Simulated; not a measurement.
# C₇H₆O₂: a spread of methods and bases, part 2 of 2

Gaussian basis; the settings change from run to run.

## 8. PBEsol/x2c-TZVPPall

Set apart from the defaults: multiplicity 3, a grid of angular degree 11, D3(BJ) dispersion.

Input file in.yaml:

```yaml
crystal:
  periodic: [false, false, false]
  atoms:
    - {symbol: O, position_ang: [2.551025, -0.838918, 1.241975]}
    - {symbol: C, position_ang: [2.041903, -0.174799, 0.376581]}
    - {symbol: O, position_ang: [2.770914, 0.561806, -0.481008]}
    - {symbol: C, position_ang: [0.585214, -0.074082, 0.136293]}
    - {symbol: C, position_ang: [0.056881, 0.712068, -0.883505]}
    - {symbol: C, position_ang: [-1.314595, 0.771565, -1.066006]}
    - {symbol: C, position_ang: [-2.158325, 0.049315, -0.234150]}
    - {symbol: C, position_ang: [-1.632146, -0.735259, 0.783587]}
    - {symbol: C, position_ang: [-0.262934, -0.797491, 0.969219]}
    - {symbol: H, position_ang: [3.695198, 0.422086, -0.234427]}
    - {symbol: H, position_ang: [0.722639, 1.271904, -1.527358]}
    - {symbol: H, position_ang: [-1.727512, 1.383172, -1.859593]}
    - {symbol: H, position_ang: [-3.231583, 0.097938, -0.379525]}
    - {symbol: H, position_ang: [-2.292565, -1.298597, 1.432260]}
    - {symbol: H, position_ang: [0.173986, -1.401410, 1.755057]}
basis:
  gaussian: {orbitals: x2c-TZVPPall, final_grid: {core_spheres: 5, valence_spheres: 4, degree: 11}}
magnetization: {spin_polarized: true, initial_magnetization: 2}
hamiltonian: {xc: {name: PBEsol}, dispersion: d3bj}
```

Started as:

```sh
> dft run in.yaml --threads 2 --pin off --events-out ev --progress --plain --max-ram 32768MiB --backend cuda --devices 0, --max-vram 18GiB
```

Standard output:

```text
Functional definition: PBEsol
  name "PBEsol"
  cite "Perdew et al., Phys. Rev. Lett. 100, 136406 (2008) doi:10.1103/PhysRevLett.100.136406"
  cite "Perdew, Burke & Ernzerhof, Phys. Rev. Lett. 77, 3865 (1996) doi:10.1103/PhysRevLett.77.3865"
  parent pbesol
  exchange = pbesol_x
  correlation = pbesol_c
1916 factors; their error is unknown
mean field evaluation 1: about -11376.4175 eV, gradient 6.6e1 eV
mean field evaluation 2: about -11187.9983 eV, gradient 1.7e2 eV
mean field evaluation 4: about -11388.5616 eV, gradient 4.3e1 eV
mean field evaluation 8: about -11398.8443 eV, gradient 1.1e1 eV
mean field evaluation 16: about -11399.3257 eV, gradient 4.8e-1 eV
mean field evaluation 32: about -11399.2999 eV, gradient 7.8e-5 eV
mean field evaluation 64: about -11399.2995 eV, gradient 1.1e-3 eV
mean field evaluation 96: about -11399.2916 eV, gradient 1.7e-1 eV
mean field -11399.29987402 eV, -418.9165436473 hartree, gradient 2.1e-6 eV, S^2 2.007020; 8 other end points of the search recorded, 0 dependent functions left out
reference -11399.29991374 eV, -418.9165451071 hartree; 33, 31 occupied and 330, 332 virtual orbitals, 1916 factors
Total energy: -11399.46558991 eV, -418.9226335937 hartree
Relativity: scalar
```

Wall time 14 s (1 × H100 (card shared with other runs) with 2 threads of AMD EPYC 7R13, shared host); peak host memory 0.98 GiB.

⟨S²⟩ 2.007.

## 9. RPA/STO-3G

Options: charge +1, multiplicity 2, coordinates scaled by 0.92, a grid of angular degree 47, high accuracy, the search for lower states set to off.

Input file in.yaml:

```yaml
crystal:
  periodic: [false, false, false]
  atoms:
    - {symbol: O, position_ang: [2.346943, -0.771805, 1.142617]}
    - {symbol: C, position_ang: [1.878551, -0.160815, 0.346454]}
    - {symbol: O, position_ang: [2.549241, 0.516862, -0.442527]}
    - {symbol: C, position_ang: [0.538397, -0.068156, 0.125390]}
    - {symbol: C, position_ang: [0.052330, 0.655103, -0.812824]}
    - {symbol: C, position_ang: [-1.209427, 0.709840, -0.980725]}
    - {symbol: C, position_ang: [-1.985659, 0.045370, -0.215418]}
    - {symbol: C, position_ang: [-1.501574, -0.676438, 0.720900]}
    - {symbol: C, position_ang: [-0.241899, -0.733692, 0.891681]}
    - {symbol: H, position_ang: [3.399582, 0.388319, -0.215672]}
    - {symbol: H, position_ang: [0.664828, 1.170152, -1.405170]}
    - {symbol: H, position_ang: [-1.589311, 1.272518, -1.710826]}
    - {symbol: H, position_ang: [-2.973056, 0.090103, -0.349163]}
    - {symbol: H, position_ang: [-2.109160, -1.194709, 1.317679]}
    - {symbol: H, position_ang: [0.160068, -1.289297, 1.614652]}
basis:
  gaussian: {orbitals: STO-3G, final_grid: {core_spheres: 20, valence_spheres: 16, degree: 47}}
total_charge: 1
magnetization: {spin_polarized: true, initial_magnetization: 1}
hamiltonian: {xc: {name: PBE}}
correlation: {method: rpa}
accuracy: high
scf: {lower_state_search: off}
```

Started as:

```sh
> dft run in.yaml --threads 2 --pin off --events-out ev --progress --plain --max-ram 32768MiB --backend cpu
```

Standard output:

```text
Functional definition: PBE
  name "PBE"
  cite "Perdew, Burke & Ernzerhof, Phys. Rev. Lett. 77, 3865 (1996) doi:10.1103/PhysRevLett.77.3865"
  parent pbe
  parameter kappa = 0.804
  parameter beta = 0.06672455060314922
  exchange = pbe_x(kappa = kappa, mu = beta*pi^2/3)
  correlation = pbe_c(beta = beta)
these checks for a lower state are left out or cut short: stability, starts, cluster_reference, orbital_swaps, neighbouring_geometries, increment
1186 factors; integrals over basis functions are off by at most 4.3e-9 eV
mean field evaluation 1: about -11272.2721 eV, gradient 1.6e1 eV
mean field evaluation 2: about -11272.1238 eV, gradient 1.6e1 eV
mean field evaluation 4: about -11272.5220 eV, gradient 1.5e1 eV
mean field evaluation 8: about -11273.3331 eV, gradient 8.8e0 eV
mean field evaluation 16: about -11274.1070 eV, gradient 2.2e-1 eV
mean field -11274.10753502 eV, -414.3158100474 hartree, gradient 1.2e-8 eV, S^2 0.751533; 0 other end points of the search recorded, 0 dependent functions left out
9 core orbitals not correlated: weight in the atoms' cores, before any rotation towards them, 1.000 or more for the frozen orbitals, at most 0.000 for the correlated occupied ones
reference -11221.98111923 eV, -412.4001995996 hartree; 23, 22 occupied and 19, 20 virtual orbitals, 1186 factors
Total energy: -11244.01491934 eV, -413.2099268185 hartree
Checks for a lower state left out: stability, starts, cluster_reference, orbital_swaps, neighbouring_geometries, increment
```

Wall time 4.6 s (2 threads of AMD EPYC 7R13, shared host); peak memory 0.28 GiB.

⟨S²⟩ 0.752.

## 10. PBE-QIDH/def2-mTZVP

Set apart from the defaults: atoms shaken by 0.15 Å.

Input file in.yaml:

```yaml
crystal:
  periodic: [false, false, false]
  atoms:
    - {symbol: O, position_ang: [2.329080, -0.831192, 0.956437]}
    - {symbol: C, position_ang: [2.367725, -0.229448, 0.394307]}
    - {symbol: O, position_ang: [2.714767, 0.763434, -0.372757]}
    - {symbol: C, position_ang: [0.823454, 0.033237, 0.279933]}
    - {symbol: C, position_ang: [0.080508, 0.661354, -0.773099]}
    - {symbol: C, position_ang: [-1.498093, 0.847526, -0.949090]}
    - {symbol: C, position_ang: [-2.206685, 0.045259, 0.008461]}
    - {symbol: C, position_ang: [-1.824810, -0.840013, 0.673428]}
    - {symbol: C, position_ang: [-0.044831, -0.750860, 1.169230]}
    - {symbol: H, position_ang: [3.807841, 0.407469, -0.394118]}
    - {symbol: H, position_ang: [1.034738, 1.169697, -1.414230]}
    - {symbol: H, position_ang: [-1.490131, 1.516065, -1.799369]}
    - {symbol: H, position_ang: [-3.147011, 0.402661, -0.304573]}
    - {symbol: H, position_ang: [-2.205627, -1.179427, 1.344728]}
    - {symbol: H, position_ang: [-0.074903, -1.404310, 1.839733]}
basis:
  gaussian: {orbitals: def2-mTZVP}
hamiltonian: {xc: {name: PBE-QIDH}}
output: {forces: true}
```

The command is unchanged.

Standard output:

```text
Functional definition: PBE-QIDH
  name "PBE-QIDH"
  cite "Brémond, Sancho-García, Pérez-Jiménez & Adamo, J. Chem. Phys. 141, 031101 (2014) doi:10.1063/1.4890314"
  cite "Perdew, Burke & Ernzerhof, Phys. Rev. Lett. 77, 3865 (1996) doi:10.1103/PhysRevLett.77.3865"
  parameter a = 3^(-1/3)
  parameter c = 1/3
  exchange = (1 - a)*pbe_x + a*exact_x
  correlation = (1 - c)*pbe_c + c*(mp2_os + mp2_ss)
1860 factors; integrals over basis functions are off by at most 1.1e-3 eV
mean field evaluation 1: about -11384.8755 eV, gradient 6.6e1 eV
mean field evaluation 2: about -11385.1273 eV, gradient 6.6e1 eV
mean field evaluation 4: about -11393.9227 eV, gradient 5.8e0 eV
mean field evaluation 8: about -11394.0263 eV, gradient 9.5e-1 eV
mean field evaluation 16: about -11394.0296 eV, gradient 2.6e-3 eV
mean field -11394.02960345 eV, -418.7228647763 hartree, gradient 6.0e-6 eV, S^2 0.000000; 0 other end points of the search recorded, 0 dependent functions left out; unrestricted orbitals would lower it
9 core orbitals not correlated: weight in the atoms' cores, before any rotation towards them, 1.000 or more for the frozen orbitals, at most 0.000 for the correlated occupied ones
reference -11394.02961720 eV, -418.7228652815 hartree; 23, 23 occupied and 167, 167 virtual orbitals, 1860 factors
second order -41.30860771 eV of doubles, -0.00000000 eV of singles
the calculation of the forces begins
Total energy: -11407.79915311 eV, -419.2288863926 hartree
Atom 0 at     2.329080    -0.831192     0.956437 Å, force     7.038399   -96.129333    88.155360 eV/Å
Atom 1 at     2.367725    -0.229448     0.394307 Å, force    -7.306794    91.877167   -83.053589 eV/Å
Atom 2 at     2.714767     0.763434    -0.372757 Å, force    10.588244    -1.359971    -0.948673 eV/Å
Atom 3 at     0.823454     0.033237     0.279933 Å, force   -10.806656     0.110796    -0.625887 eV/Å
Atom 4 at     0.080508     0.661354    -0.773099 Å, force    -0.559127     1.985046    -1.047600 eV/Å
Atom 5 at    -1.498093     0.847526    -0.949090 Å, force    10.258926    -1.576883     1.394775 eV/Å
Atom 6 at    -2.206685     0.045259     0.008461 Å, force    -5.121153    12.948175   -12.634914 eV/Å
Atom 7 at    -1.824810    -0.840013     0.673428 Å, force    18.088699    -1.914205    -1.659365 eV/Å
Atom 8 at    -0.044831    -0.750860     1.169230 Å, force    -3.775468     6.441196   -10.245542 eV/Å
Atom 9 at     3.807841     0.407469    -0.394118 Å, force    -2.732224     2.659978    -0.964475 eV/Å
Atom 10 at     1.034738     1.169697    -1.414230 Å, force    -3.938097    -0.824987     0.787891 eV/Å
Atom 11 at    -1.490131     1.516065    -1.799369 Å, force    -2.042488    -0.062218     0.221147 eV/Å
Atom 12 at    -3.147011     0.402661    -0.304573 Å, force    -2.655014    -0.896952     1.236987 eV/Å
Atom 13 at    -2.205627    -1.179427     1.344728 Å, force    -8.366193    -7.985950    13.433238 eV/Å
Atom 14 at    -0.074903    -1.404310     1.839733 Å, force     1.328945    -5.271861     5.950648 eV/Å
Dipole moment:     0.642892    -0.117340     0.038960 e Å
```

Wall time 23 s (2 threads of AMD EPYC 7R13, shared host); peak memory 0.78 GiB.

Largest force 130.621 eV/Å, dipole 3.14 D.

## 11. The runs in one table

| level | charge | multiplicity | geometry | functions | energy (eV) | time |
| --- | --- | --- | --- | --- | --- | --- |
| B2PLYP/aug-cc-pVDZ | 0 | 1 | relaxed | 261 | -11441.923 | 53 s |
| BLYP/cc-pVTZ | 0 | 1 | relaxed | 354 | -11451.837 | 6.5 s |
| wB97X/def2-mTZVPP | 0 | 1 | shaken | 211 | -11430.257 | 27 s |
| revPBE0/6-31G* | 0 | 1 | relaxed, point charge | 147 | -11446.163 | 4.4 s |
| r2SCAN0/def2-SVPD | 0 | 3 | relaxed | 234 | -11431.970 | 91 s |
| revPBE/aug-cc-pVTZ | 0 | 1 | relaxed | 552 | -11452.223 | 20 s |
| PBEsol/x2c-TZVPPall | 0 | 3 | relaxed | 363 | -11399.466 | 14 s |
| RPA/STO-3G | 1 | 2 | scaled | 51 | -11244.015 | 4.6 s |
| PBE-QIDH/def2-mTZVP | 0 | 1 | shaken | 199 | -11407.799 | 23 s |

## 12. Results

The summary covers parts 1 to 2.

| quantity | value |
| --- | --- |
| runs | 9 |
| quickest | revPBE0/6-31G*, 4.4 s |
| slowest | r2SCAN0/def2-SVPD, 91 s |
| spread of total energies, same state and geometry | 10.3 eV |
| dipole, same state and geometry | 1.93 to 2.04 D |

Run time spans a factor of 21, from revPBE0/6-31G* to r2SCAN0/def2-SVPD. The jobs differ in tasks and options as well as level. At the PBE0-D4/def2-TZVP geometry and in the same state, runs without warnings or point charges leave forces up to 1.57 eV/Å (BLYP/cc-pVTZ), against 130.6 eV/Å where the atoms were moved.
